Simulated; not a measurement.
# TiH5: one candidate of a structure search, part 2 of 3

Aim: relax a trial structure of TiH5 and see where it ends.

DFT PBE, scalar-relativistic, plane waves, PAW. The steps go on from the part before.

## Step 3: A loose first relaxation

The input, input.yaml:

```yaml
crystal:
  lattice:
    - [0.0, 2.99456424, 2.99456424]
    - [2.99456424, 0.0, 2.99456424]
    - [2.99456424, 2.99456424, 0.0]
  atoms:
    - { symbol: Ti, position: [0.0, 0.0, 0.0] }
    - { symbol: H, position: [0.25, 0.25, 0.25] }
    - { symbol: H, position: [0.62426262, 0.12721214, 0.62426262] }
    - { symbol: H, position: [0.62426262, 0.62426262, 0.12721214] }
    - { symbol: H, position: [0.62426262, 0.62426262, 0.62426262] }
    - { symbol: H, position: [0.12721214, 0.62426262, 0.62426262] }
basis:
  ecutwfc: 420
kpoints:
  mp_grid: { grid: [6, 6, 6] }
hamiltonian:
  xc: pbe
scf:
  occupations: { method: gaussian, width: 0.1 }
  lower_state_search: "off"
output:
  forces: true
  stress: true
  eigenvalues: true
relax:
  adjacent_minimum: "off"
  f_tol: 0.04
  max_steps: 70
  cell: { stress_tol: 0.4 }
```

Run with:

```bash
$ dft run input.yaml --threads 1 --pin off --max-ram 2560MiB --backend cpu --events-out ev --progress --plain --runs-dir out
```

The program printed:

```text
Warning: RAYON_NUM_THREADS=1 ignored (pool sized by the plan → 1); use --threads N
Engine: dft, x86_64-unknown-linux-gnu
Pseudopotentials: kind: paw
Pseudopotential: Ti, paw, valence charge 12, recommended cutoff 420 eV (normal), Ti.paw
Pseudopotential: H, paw, valence charge 1, recommended cutoff 420 eV (normal), H.paw
Functional definition: PBE
  parameter kappa = 0.804
  parameter beta = 0.06672455060314922
  exchange = pbe_x(kappa = kappa, mu = beta*pi^2/3)
  correlation = pbe_c(beta = beta)
Crystal: 6 atoms, lattice volume = 53.707 Å³
Basis set: ecut = 420 eV, 1067 PW (Γ), exchange–correlation on 60×60×60 points (8 copies of the dense FFT grid, shifted against one another)
Bands: 15, of which v1, the nominal top of the filled ones, is band 9 counted from 1 (8 counted from 0)
Symmetry: 24 space group operations
Space group: F-43m (ITA 216), of the structure as read, at distance tolerance 3.8e-5 Å
k-points: 16 of 216 (time reversal used)
Non-local potential: Ti, projectors of the file, l = 0: 3, l = 1: 2, l = 2: 3, l = 3: 1
Non-local potential: H, projectors of the file, l = 0: 2, l = 1: 1
PAW form: soft (Blöchl's): semilocal exchange-correlation on the pseudo side does not see the compensation charge
PAW one-centre angular grid: Ti, 590 points (default); XC on 64 Gauss nodes
PAW one-centre angular grid: H, 110 points (default); XC on 64 Gauss nodes
Initial density: superposition of atomic densities (neutral atoms: chi_scale 0, normalization atom), corrected by the library's trained network
Initial wavefunctions: pseudopotential atomic-orbital guess
Functional: x = pbe(κ = 0.804, μ = 0.2195149727645171), c = pbe(β = 0.06672455060314922)
SCF iter   1: F=—  HF=-2573.582227 eV  |F-HF|=—  |Δ(HF+E_count)|=         —  Δρ=1.19e-2  dr2=1.12e-1  ethr=1.77e-3  ⟨swp⟩=4.2  Hψ=1179  notcnv=0
preconditioner: auto → Kerker (q_TF=auto, 2.252 Å⁻¹)  [metal: Δε(μ)=0.044 eV  Ē_g=4.901 eV  σ=0.100 eV  W_gap=0.24  n_scr=14 (ndim 8)  ℏωp=15.2 eV  f_vac=0.000  D(μ)=3.98/eV (n_scr^D=58)]
SCF iter   2: F=—  HF=-2573.568944 eV  |F-HF|=—  |Δ(HF+E_count)|=   1.33e-2  Δρ=5.95e-3  dr2=2.95e-2  ethr=6.57e-4  ⟨swp⟩=2.0  Hψ=440  notcnv=0
SCF iter   3: F=—  HF=-2573.563856 eV  |F-HF|=—  |Δ(HF+E_count)|=   5.09e-3  Δρ=6.15e-4  dr2=2.39e-4  ethr=1.73e-4  ⟨swp⟩=1.2  Hψ=231  notcnv=0
SCF iter   4: F=—  HF=-2573.563837 eV  |F-HF|=—  |Δ(HF+E_count)|=   1.87e-5  Δρ=1.42e-4  dr2=1.38e-5  ethr=1.40e-6  ⟨swp⟩=1.9  Hψ=267  notcnv=0
SCF iter   5: F=—  HF=-2573.563837 eV  |F-HF|=—  |Δ(HF+E_count)|=   3.29e-7  Δρ=3.38e-5  dr2=6.29e-7  ethr=8.12e-8  ⟨swp⟩=1.9  Hψ=280  notcnv=0
SCF iter   6: F=-2573.563837 eV  HF=-2573.563837 eV  |F-HF|=5.15e-9  |Δ(HF+E_count)|=   1.40e-7  Δρ=5.74e-6  dr2=2.44e-8  ethr=5.88e-10  ⟨swp⟩=6.6  Hψ=908  notcnv=0
SCF 1 converged in 6 iterations: F = -2573.563837 eV  dr2 = 2.44e-8
relax step   1: F+E_penalty+E_count = -2573.56383726 eV  Δ(F+E_penalty+E_count) = +0.000e0 eV  max|allowed force component| = 1.432e-1 eV/Å  Δτ_max = 0.0000 Å  P = -27.161 GPa  Ω = 53.707 Å³  (6 SCF iters, dr2 threshold 1.00e-7 eV, accepted)
Crystal: 6 atoms, lattice volume = 46.229 Å³
Basis set: ecut = 420 eV, 893 PW (Γ), exchange–correlation on 60×60×60 points (8 copies of the dense FFT grid, shifted against one another)
Initial density: handed on by an earlier stage of this run
Initial wavefunctions: those handed on with the density
iter 1 solved again at ethr=1.17e-3 eV; its pass at ethr=3.10e-3 eV (dr2=1.99e-1 eV) is discarded
SCF iter   1: F=—  HF=-2574.893452 eV  |F-HF|=—  |Δ(HF+E_count)|=         —  Δρ=1.79e-2  dr2=2.01e-1  ethr=1.17e-3  ⟨swp⟩=1.0  Hψ=1369  notcnv=0
preconditioner: auto → Kerker (q_TF=auto, 2.309 Å⁻¹)  [metal: Δε(μ)=0.010 eV  Ē_g=5.752 eV  σ=0.100 eV  W_gap=0.06  n_scr=14 (ndim 8)  ℏωp=16.4 eV  f_vac=0.000  D(μ)=3.42/eV (n_scr^D=50)]
SCF iter   2: F=—  HF=-2574.875505 eV  |F-HF|=—  |Δ(HF+E_count)|=   1.79e-2  Δρ=9.64e-3  dr2=5.98e-2  ethr=1.17e-3  ⟨swp⟩=2.0  Hψ=322  notcnv=0
SCF iter   3: F=—  HF=-2574.868430 eV  |F-HF|=—  |Δ(HF+E_count)|=   7.07e-3  Δρ=6.54e-4  dr2=1.54e-4  ethr=3.52e-4  ⟨swp⟩=1.2  Hψ=245  notcnv=0
SCF iter   4: F=—  HF=-2574.868528 eV  |F-HF|=—  |Δ(HF+E_count)|=   9.84e-5  Δρ=1.60e-4  dr2=1.59e-5  ethr=9.06e-7  ⟨swp⟩=2.0  Hψ=313  notcnv=0
iter 5 did not close the SCF: its close was put off for the readings that it lacked (scf_convergence_deferred on its scf_iter line)
SCF iter   5: F=-2574.868528 eV  HF=-2574.868528 eV  |F-HF|=3.07e-8  |Δ(HF+E_count)|=   6.67e-7  Δρ=2.48e-5  dr2=3.84e-7  ethr=9.36e-8  ⟨swp⟩=2.6  Hψ=311  notcnv=0
SCF iter   6: F=-2574.868528 eV  HF=-2574.868528 eV  |F-HF|=2.63e-8  |Δ(HF+E_count)|=   3.61e-8  Δρ=7.42e-6  dr2=3.95e-8  ethr=2.26e-9  ⟨swp⟩=2.0  Hψ=724  notcnv=0
SCF 2 converged in 6 iterations: F = -2574.868528 eV  dr2 = 3.95e-8
relax step   2: F+E_penalty+E_count = -2574.86852780 eV  Δ(F+E_penalty+E_count) = -1.305e0 eV  max|allowed force component| = 1.234e-1 eV/Å  Δτ_max = 0.0184 Å  P = -27.356 GPa  Ω = 46.229 Å³  energy of the carried Pulay correction = +7.327e-3 eV  (6 SCF iters, dr2 threshold 6.00e-7 eV, accepted)
Crystal: 6 atoms, lattice volume = 39.470 Å³
Basis set: ecut = 420 eV, 749 PW (Γ), exchange–correlation on 60×60×60 points (8 copies of the dense FFT grid, shifted against one another)
iter 1 solved again at ethr=9.82e-4 eV; its pass at ethr=3.10e-3 eV (dr2=1.67e-1 eV) is discarded
SCF iter   1: F=—  HF=-2576.019220 eV  |F-HF|=—  |Δ(HF+E_count)|=         —  Δρ=1.84e-2  dr2=1.68e-1  ethr=9.82e-4  ⟨swp⟩=1.0  Hψ=1357  notcnv=0
preconditioner: auto → Kerker (q_TF=auto, 2.371 Å⁻¹)  [metal: Δε(μ)=0.031 eV  Ē_g=6.704 eV  σ=0.100 eV  W_gap=0.17  n_scr=14 (ndim 8)  ℏωp=17.7 eV  f_vac=0.000  D(μ)=2.48/eV (n_scr^D=26)]
SCF iter   2: F=—  HF=-2576.002276 eV  |F-HF|=—  |Δ(HF+E_count)|=   1.69e-2  Δρ=1.03e-2  dr2=5.45e-2  ethr=9.82e-4  ⟨swp⟩=2.0  Hψ=322  notcnv=0
SCF iter   3: F=—  HF=-2575.994779 eV  |F-HF|=—  |Δ(HF+E_count)|=   7.50e-3  Δρ=7.04e-4  dr2=1.37e-4  ethr=3.20e-4  ⟨swp⟩=1.4  Hψ=252  notcnv=0
SCF iter   4: F=—  HF=-2575.994856 eV  |F-HF|=—  |Δ(HF+E_count)|=   7.75e-5  Δρ=1.71e-4  dr2=1.38e-5  ethr=8.04e-7  ⟨swp⟩=2.0  Hψ=314  notcnv=0
iter 5 did not close the SCF: its close was put off for the readings that it lacked (scf_convergence_deferred on its scf_iter line)
SCF iter   5: F=-2575.994856 eV  HF=-2575.994856 eV  |F-HF|=5.26e-8  |Δ(HF+E_count)|=   6.35e-7  Δρ=2.47e-5  dr2=3.12e-7  ethr=8.13e-8  ⟨swp⟩=2.5  Hψ=304  notcnv=0
SCF iter   6: F=-2575.994856 eV  HF=-2575.994856 eV  |F-HF|=5.66e-9  |Δ(HF+E_count)|=   1.26e-9  Δρ=5.47e-6  dr2=1.54e-8  ethr=1.83e-9  ⟨swp⟩=2.1  Hψ=716  notcnv=0
SCF 3 converged in 6 iterations: F = -2575.994856 eV  dr2 = 1.54e-8
relax step   3: F+E_penalty+E_count = -2575.99485586 eV  Δ(F+E_penalty+E_count) = -1.126e0 eV  max|allowed force component| = 8.197e-2 eV/Å  Δτ_max = 0.0150 Å  P = -24.446 GPa  Ω = 39.470 Å³  energy of the carried Pulay correction = +1.497e-2 eV  (6 SCF iters, dr2 threshold 6.00e-7 eV, accepted)
Crystal: 6 atoms, lattice volume = 33.395 Å³
Basis set: ecut = 420 eV, 645 PW (Γ), exchange–correlation on 60×60×60 points (8 copies of the dense FFT grid, shifted against one another)
iter 1 solved again at ethr=8.62e-4 eV; its pass at ethr=3.10e-3 eV (dr2=1.47e-1 eV) is discarded
SCF iter   1: F=—  HF=-2576.817294 eV  |F-HF|=—  |Δ(HF+E_count)|=         —  Δρ=1.96e-2  dr2=1.48e-1  ethr=8.62e-4  ⟨swp⟩=1.0  Hψ=1400  notcnv=0
preconditioner: auto → none  [metal: Δε(μ)=0.007 eV  Ē_g=7.833 eV  σ=0.100 eV  W_gap=0.04  n_scr=8 (ndim 8)  ℏωp=19.3 eV  f_vac=0.000  D(μ)=1.78/eV (n_scr^D=14)]
SCF iter   2: F=—  HF=-2576.799045 eV  |F-HF|=—  |Δ(HF+E_count)|=   1.82e-2  Δρ=9.94e-3  dr2=3.74e-2  ethr=8.62e-4  ⟨swp⟩=2.0  Hψ=277  notcnv=0
SCF iter   3: F=—  HF=-2576.793917 eV  |F-HF|=—  |Δ(HF+E_count)|=   5.13e-3  Δρ=4.55e-4  dr2=3.76e-5  ethr=2.20e-4  ⟨swp⟩=1.2  Hψ=246  notcnv=0
SCF iter   4: F=—  HF=-2576.793986 eV  |F-HF|=—  |Δ(HF+E_count)|=   6.93e-5  Δρ=1.24e-4  dr2=3.12e-6  ethr=2.21e-7  ⟨swp⟩=2.0  Hψ=314  notcnv=0
iter 5 did not close the SCF: its close was put off for the readings that it lacked (scf_convergence_deferred on its scf_iter line)
SCF iter   5: F=-2576.793988 eV  HF=-2576.793988 eV  |F-HF|=8.86e-8  |Δ(HF+E_count)|=   1.63e-6  Δρ=2.47e-5  dr2=1.84e-7  ethr=1.84e-8  ⟨swp⟩=1.8  Hψ=302  notcnv=0
SCF iter   6: F=-2576.793988 eV  HF=-2576.793988 eV  |F-HF|=5.26e-10  |Δ(HF+E_count)|=   2.76e-8  Δρ=1.85e-6  dr2=4.54e-10  ethr=1.08e-9  ⟨swp⟩=2.0  Hψ=689  notcnv=0
SCF 4 converged in 6 iterations: F = -2576.793988 eV  dr2 = 4.54e-10
relax step   4: F+E_penalty+E_count = -2576.79398782 eV  Δ(F+E_penalty+E_count) = -7.991e-1 eV  max|allowed force component| = 1.926e-2 eV/Å  Δτ_max = 0.0083 Å  P = -15.679 GPa  Ω = 33.395 Å³  energy of the carried Pulay correction = +2.284e-2 eV  (6 SCF iters, dr2 threshold 6.00e-7 eV, accepted)
Crystal: 6 atoms, lattice volume = 27.996 Å³
Basis set: ecut = 420 eV, 537 PW (Γ), exchange–correlation on 60×60×60 points (8 copies of the dense FFT grid, shifted against one another)
iter 1 solved again at ethr=8.40e-4 eV; its pass at ethr=3.10e-3 eV (dr2=1.43e-1 eV) is discarded
SCF iter   1: F=—  HF=-2577.074866 eV  |F-HF|=—  |Δ(HF+E_count)|=         —  Δρ=2.22e-2  dr2=1.43e-1  ethr=8.40e-4  ⟨swp⟩=1.0  Hψ=1399  notcnv=0
preconditioner: auto → none  [metal: Δε(μ)=0.051 eV  Ē_g=9.169 eV  σ=0.100 eV  W_gap=0.28  n_scr=8 (ndim 8)  ℏωp=21.1 eV  f_vac=0.000  D(μ)=2.00/eV (n_scr^D=14)]
SCF iter   2: F=—  HF=-2577.060970 eV  |F-HF|=—  |Δ(HF+E_count)|=   1.39e-2  Δρ=1.25e-2  dr2=4.58e-2  ethr=8.40e-4  ⟨swp⟩=1.9  Hψ=259  notcnv=0
SCF iter   3: F=—  HF=-2577.054610 eV  |F-HF|=—  |Δ(HF+E_count)|=   6.36e-3  Δρ=5.55e-4  dr2=5.20e-5  ethr=2.69e-4  ⟨swp⟩=2.1  Hψ=286  notcnv=0
SCF iter   4: F=—  HF=-2577.054660 eV  |F-HF|=—  |Δ(HF+E_count)|=   5.03e-5  Δρ=8.51e-5  dr2=1.18e-6  ethr=3.06e-7  ⟨swp⟩=2.1  Hψ=319  notcnv=0
iter 5 did not close the SCF: its close was put off for the readings that it lacked (scf_convergence_deferred on its scf_iter line)
SCF iter   5: F=-2577.054661 eV  HF=-2577.054662 eV  |F-HF|=3.78e-8  |Δ(HF+E_count)|=   1.01e-6  Δρ=1.20e-5  dr2=3.63e-8  ethr=6.93e-9  ⟨swp⟩=2.7  Hψ=363  notcnv=0
SCF iter   6: F=-2577.054661 eV  HF=-2577.054661 eV  |F-HF|=7.59e-11  |Δ(HF+E_count)|=   7.04e-9  Δρ=5.89e-7  dr2=1.11e-10  ethr=2.13e-10  ⟨swp⟩=1.1  Hψ=678  notcnv=0
SCF 5 converged in 6 iterations: F = -2577.054661 eV  dr2 = 1.11e-10
relax step   5: F+E_penalty+E_count = -2577.05466150 eV  Δ(F+E_penalty+E_count) = -2.607e-1 eV  max|allowed force component| = 2.342e-2 eV/Å  Δτ_max = 0.0331 Å  P = +3.089 GPa  Ω = 27.996 Å³  energy of the carried Pulay correction = +3.080e-2 eV  (6 SCF iters, dr2 threshold 6.00e-7 eV, accepted)
Crystal: 6 atoms, lattice volume = 28.787 Å³
iter 1 solved again at ethr=6.97e-5 eV; its pass at ethr=3.10e-3 eV (dr2=1.19e-2 eV) is discarded
SCF iter   1: F=—  HF=-2577.049128 eV  |F-HF|=—  |Δ(HF+E_count)|=         —  Δρ=6.43e-3  dr2=1.21e-2  ethr=6.97e-5  ⟨swp⟩=1.0  Hψ=1376  notcnv=0
preconditioner: auto → none  [metal: Δε(μ)=0.097 eV  Ē_g=8.840 eV  σ=0.100 eV  W_gap=0.50  n_scr=8 (ndim 8)  ℏωp=20.8 eV  f_vac=0.000  D(μ)=1.79/eV (n_scr^D=14)]
SCF iter   2: F=—  HF=-2577.046983 eV  |F-HF|=—  |Δ(HF+E_count)|=   2.15e-3  Δρ=3.18e-3  dr2=2.78e-3  ethr=6.97e-5  ⟨swp⟩=1.0  Hψ=240  notcnv=0
SCF iter   3: F=—  HF=-2577.046610 eV  |F-HF|=—  |Δ(HF+E_count)|=   3.74e-4  Δρ=5.09e-4  dr2=7.16e-5  ethr=1.63e-5  ⟨swp⟩=1.1  Hψ=241  notcnv=0
SCF iter   4: F=—  HF=-2577.046611 eV  |F-HF|=—  |Δ(HF+E_count)|=   1.36e-6  Δρ=3.80e-5  dr2=2.00e-7  ethr=4.21e-7  ⟨swp⟩=1.1  Hψ=244  notcnv=0
iter 5 did not close the SCF: its close was put off for the readings that it lacked (scf_convergence_deferred on its scf_iter line)
SCF iter   5: F=-2577.046611 eV  HF=-2577.046611 eV  |F-HF|=4.57e-10  |Δ(HF+E_count)|=   2.45e-7  Δρ=5.00e-6  dr2=3.08e-9  ethr=1.18e-9  ⟨swp⟩=2.0  Hψ=313  notcnv=0
SCF iter   6: F=-2577.046611 eV  HF=-2577.046611 eV  |F-HF|=2.09e-11  |Δ(HF+E_count)|=   1.66e-9  Δρ=3.75e-7  dr2=3.73e-11  ethr=1.81e-11  ⟨swp⟩=1.0  Hψ=624  notcnv=0
SCF 6 converged in 6 iterations: F = -2577.046611 eV  dr2 = 3.73e-11
relax step   6: F+E_penalty+E_count = -2577.04661111 eV  Δ(F+E_penalty+E_count) = +8.050e-3 eV  max|allowed force component| = 1.131e-1 eV/Å  Δτ_max = 0.0575 Å  P = +0.071 GPa  Ω = 28.787 Å³  energy of the carried Pulay correction = +2.958e-2 eV  (6 SCF iters, dr2 threshold 6.00e-7 eV, rejected (line search))
Crystal: 6 atoms, lattice volume = 28.652 Å³
iter 1 solved again at ethr=2.75e-5 eV; its pass at ethr=3.10e-3 eV (dr2=4.68e-3 eV) is discarded
SCF iter   1: F=—  HF=-2577.061930 eV  |F-HF|=—  |Δ(HF+E_count)|=         —  Δρ=4.13e-3  dr2=4.85e-3  ethr=2.75e-5  ⟨swp⟩=1.0  Hψ=1211  notcnv=0
preconditioner: auto → none  [insulator: Δε(μ)=0.117 eV  Ē_g=8.865 eV  σ=0.100 eV  W_gap=0.55  n_scr=8 (ndim 8)  ℏωp=20.8 eV  f_vac=0.000  D(μ)=1.81/eV (n_scr^D=14)  ε∞_Penn≈6.5]
SCF iter   2: F=—  HF=-2577.060781 eV  |F-HF|=—  |Δ(HF+E_count)|=   1.15e-3  Δρ=1.81e-3  dr2=7.75e-4  ethr=2.75e-5  ⟨swp⟩=1.5  Hψ=270  notcnv=0
SCF iter   3: F=—  HF=-2577.060680 eV  |F-HF|=—  |Δ(HF+E_count)|=   1.01e-4  Δρ=3.49e-4  dr2=2.72e-5  ethr=4.56e-6  ⟨swp⟩=2.0  Hψ=275  notcnv=0
SCF iter   4: F=—  HF=-2577.060680 eV  |F-HF|=—  |Δ(HF+E_count)|=   4.74e-7  Δρ=2.40e-5  dr2=1.41e-7  ethr=1.60e-7  ⟨swp⟩=1.1  Hψ=245  notcnv=0
SCF iter   5: F=—  HF=-2577.060678 eV  |F-HF|=—  |Δ(HF+E_count)|=   1.52e-6  Δρ=3.67e-6  dr2=8.46e-10  ethr=8.27e-10  ⟨swp⟩=2.4  Hψ=320  notcnv=0
SCF iter   6: F=-2577.060678 eV  HF=-2577.060678 eV  |F-HF|=1.28e-10  |Δ(HF+E_count)|=   1.53e-9  Δρ=6.85e-7  dr2=1.32e-10  ethr=4.98e-12  ⟨swp⟩=1.4  Hψ=698  notcnv=0
SCF 7 converged in 6 iterations: F = -2577.060678 eV  dr2 = 1.32e-10
relax step   7: F+E_penalty+E_count = -2577.06067806 eV  Δ(F+E_penalty+E_count) = -6.017e-3 eV  max|allowed force component| = 2.391e-3 eV/Å  Δτ_max = 0.0124 Å  P = -0.027 GPa  Ω = 28.652 Å³  energy of the carried Pulay correction = +2.978e-2 eV  (6 SCF iters, accepted)
Basis set: ecut = 420 eV, 537 PW (Γ), exchange–correlation on 48×48×48 points (8 copies of the dense FFT grid, shifted against one another)
Initial wavefunctions: pseudopotential atomic-orbital guess (no wavefunctions were taken with the density)
iter 1 solved again at ethr=1.79e-7 eV; its pass at ethr=3.10e-3 eV (dr2=3.04e-5 eV) is discarded
SCF iter   1: F=—  HF=-2577.049403 eV  |F-HF|=—  |Δ(HF+E_count)|=         —  Δρ=9.23e-4  dr2=2.94e-5  ethr=1.79e-7  ⟨swp⟩=2.0  Hψ=1575  notcnv=0
preconditioner: auto → none  [metal: Δε(μ)=0.100 eV  Ē_g=8.856 eV  σ=0.100 eV  W_gap=0.46  n_scr=8 (ndim 8)  ℏωp=20.8 eV  f_vac=0.000  D(μ)=1.78/eV (n_scr^D=14)]
SCF iter   2: F=—  HF=-2577.049517 eV  |F-HF|=—  |Δ(HF+E_count)|=   1.14e-4  Δρ=4.64e-4  dr2=7.21e-6  ethr=1.73e-7  ⟨swp⟩=2.1  Hψ=309  notcnv=0
SCF iter   3: F=—  HF=-2577.049553 eV  |F-HF|=—  |Δ(HF+E_count)|=   3.62e-5  Δρ=1.17e-5  dr2=1.12e-8  ethr=4.24e-8  ⟨swp⟩=2.0  Hψ=313  notcnv=0
SCF iter   4: F=—  HF=-2577.049551 eV  |F-HF|=—  |Δ(HF+E_count)|=   2.57e-6  Δρ=2.30e-6  dr2=9.57e-10  ethr=6.58e-11  ⟨swp⟩=2.1  Hψ=370  notcnv=0
iter 5 did not close the SCF: its close was put off for the readings that it lacked (scf_convergence_deferred on its scf_iter line)
SCF iter   5: F=-2577.049551 eV  HF=-2577.049551 eV  |F-HF|=3.00e-11  |Δ(HF+E_count)|=  1.05e-11  Δρ=4.87e-7  dr2=5.57e-11  ethr=5.63e-12  ⟨swp⟩=1.2  Hψ=250  notcnv=0
SCF iter   6: F=-2577.049551 eV  HF=-2577.049551 eV  |F-HF|=9.09e-13  |Δ(HF+E_count)|=  5.46e-12  Δρ=6.17e-8  dr2=1.04e-12  ethr=1.00e-12  ⟨swp⟩=1.1  Hψ=548  notcnv=0
SCF 8 converged in 6 iterations: F = -2577.049551 eV  dr2 = 1.04e-12
relax step   8: F+E_penalty+E_count = -2577.04955067 eV  Δ(F+E_penalty+E_count) = +1.113e-2 eV  max|allowed force component| = 1.340e-3 eV/Å  Δτ_max = 0.0000 Å  P = -0.169 GPa  Ω = 28.652 Å³  stress off target by 1.69e-1 GPa  SCF on the basis re-selected at this cell (its energy is not comparable with the rows above)  (6 SCF iters)
basis re-selected at this cell: Δ(F+E_penalty+E_count) = +1.113e-2 eV, ΔP = -0.142 GPa vs the last step (what re-selecting the basis moved, of the pressure what is left beyond the Pulay correction that the steps carried, after the strain that the cell walked since its last selection, with what the two solves' SCF thresholds leave and, on support functions, any second-order correction that the steps lacked; it is no measure of the basis error at this ecutwfc). The dense FFT grid was sized anew with the basis: this SCF ran on 24×24×24 points, the steps before it on 30×30×30, so part of this shift can come from that change (see relax.cell in the input reference). This SCF's stress stands 1.69e-1 GPa from its target on what of the cell is left free (relax.cell.stress_tol is 4.00e-1 GPa) and its largest allowed force component is 1.34e-3 eV/Å (relax.f_tol is 4.00e-2 eV/Å): within both
SCF converged after 6 iterations
Free energy (F): -2577.049551 eV
Harris-Foulkes:  -2577.049551 eV  (|F-HF|=9.09e-13)
Internal energy: -2577.040607 eV  (E = F + TS)
E sigma→0 (E₀):  -2577.045079 eV
Entropy (-TS):   -0.008944 eV (-1.491 meV/atom)
Fermi energy:    10.323133 eV
--- Per-component energies (eV) ---
  E_band       = -186.381263
  E_kinetic    = 342.210885
  E_local      = -932.771461  (includes V_loc(G=0)·N_el)
  E_nonlocal   = 13.439120
  E_hartree    = 373.253693
  E_xc         = -144.156265
  E_vxc        = -182.758792  (∫ρ·V_xc dr)
  E_paw        = -1049.379022  (= ΣΔE_a)
  E_vpaw       = -173.003137  (= ΣTr[D̂ρ^β])
  E_aug_tail   = -0.005302  (compensation charges beyond the density's cutoff)
  E_ewald      = -1179.632256
  E_smearing   = -0.008944  (= −TS)
  E_closure    = 0.000000  (closes the sum)
  Σ components = -2577.049551   (vs F -2577.049551, Δ=0.00e0)
--- Forces (eV/Å), atoms counted from 1 ---
  atom   1  Ti    -0.00000000    -0.00000000    -0.00000000
  atom   2  H     -0.00000000     0.00000000     0.00000000
  atom   3  H     -0.00133980     0.00133980    -0.00133980
  atom   4  H     -0.00133980    -0.00133980     0.00133980
  atom   5  H      0.00133980     0.00133980     0.00133980
  atom   6  H      0.00133980    -0.00133980    -0.00133980
  max |Σ_I F_I| component: 4.79e-17 eV/Å
--- Stress (GPa, compression-positive) ---
       -0.168935      -0.000000      -0.000000
       -0.000000      -0.168935       0.000000
       -0.000000      -0.000000      -0.168935
  P = ⅓ Tr σ = -0.1689 GPa (-1.689 kbar)
--- Band table (eV; the first three rows and the last of 16) ---
  k-point 0: bands = ["-47.0249", "-23.2279", "-23.2279", "-23.2279", "-2.7098", "8.5642", "8.5642", "8.5642", "10.1583", "10.9250", "10.9250", "14.1191", "14.1191", "14.1191", "20.7098"]
  k-point 1: bands = ["-47.0202", "-23.2749", "-23.2333", "-23.2333", "-2.1602", "6.7280", "8.5193", "8.5193", "10.6308", "10.6308", "10.9119", "13.8722", "14.9379", "14.9379", "20.7729"]
  k-point 2: bands = ["-47.0107", "-23.3673", "-23.2443", "-23.2443", "-0.6453", "4.1956", "8.0704", "8.0704", "10.4856", "11.1128", "11.1128", "13.7054", "15.6770", "15.6770", "20.3850"]
  k-point 15: bands = ["-46.9998", "-23.3726", "-23.3175", "-23.2922", "2.6241", "2.8249", "4.3637", "8.0233", "10.4110", "11.9705", "12.2930", "12.6451", "13.7681", "15.5395", "19.7110"]
--- Relaxed structure (7 steps of the walk, 6 accepted, 1 SCFs on fresh bases) ---
  F+E_penalty+E_count = -2577.04955067 eV   max|allowed force component| = 1.340e-3 eV/Å   (the final SCF, on the basis selected at the relaxed cell)
  cell:  # Å, volume = 28.6518 Å³
    - [-8.135219285190874e-34, 2.428700841263996, 2.428700841263996]
    - [2.428700841263996, -1.734742300605158e-33, 2.428700841263996]
    - [2.428700841263996, 2.428700841263996, -7.220375696217391e-34]
  atoms:
    - { symbol: Ti, position: [7.241134840276448e-20, 2.655082774768057e-19, -1.689598129397849e-19] }
    - { symbol: H, position: [0.25, 0.25, 0.25] }
    - { symbol: H, position: [0.6262885943977035, 0.12113421680688974, 0.6262885943977035] }
    - { symbol: H, position: [0.6262885943977035, 0.6262885943977035, 0.12113421680688974] }
    - { symbol: H, position: [0.6262885943977035, 0.6262885943977035, 0.6262885943977035] }
    - { symbol: H, position: [0.12113421680688974, 0.6262885943977035, 0.6262885943977035] }
```

Wall time 8.6 s (1 thread of Intel Xeon Platinum 8488C (Sapphire Rapids), shared host); peak memory 0.38 GiB.

Relaxation path:

| step | E - E(step 1) (eV/cell) | largest force component (eV/Å) | pressure (GPa) | volume (Å³) |
| --- | --- | --- | --- | --- |
| 1 | 0.0000 | 0.1432 | -27.16 | 53.71 |
| 2 | -1.3047 | 0.1234 | -27.36 | 46.23 |
| 3 | -2.4310 | 0.0820 | -24.45 | 39.47 |
| 4 | -3.2302 | 0.0193 | -15.68 | 33.39 |
| 5 | -3.4908 | 0.0234 | 3.09 | 28.00 |
| 6 | -3.4828 | 0.1131 | 0.07 | 28.79 |
| 7 | -3.4968 | 0.0024 | -0.03 | 28.65 |
| 8 | -3.4857 | 0.0013 | -0.17 | 28.65 |

Step 1 is the start. Step 8 repeats the geometry before it on a plane-wave basis chosen anew for that cell, so its energy need not be comparable with the rows above. Step 6 was tried and not accepted.

Lengths and angles in the start's conventional setting:

|  | before | after | change |
| --- | --- | --- | --- |
| a (Å) | 5.989 | 4.857 | -18.9 % |
| b (Å) | 5.989 | 4.857 | -18.9 % |
| c (Å) | 5.989 | 4.857 | -18.9 % |
| volume (Å³/atom) | 8.95 | 4.78 | -46.7 % |
| shortest distance (Å) | 2.105 | 1.700 | -19.3 % |
| space group (0.01 Å) | F-43m | F-43m | same |

The run keeps the 24 symmetry operations of the start, so it could not have lowered the symmetry.

[end of part 2 of 3]
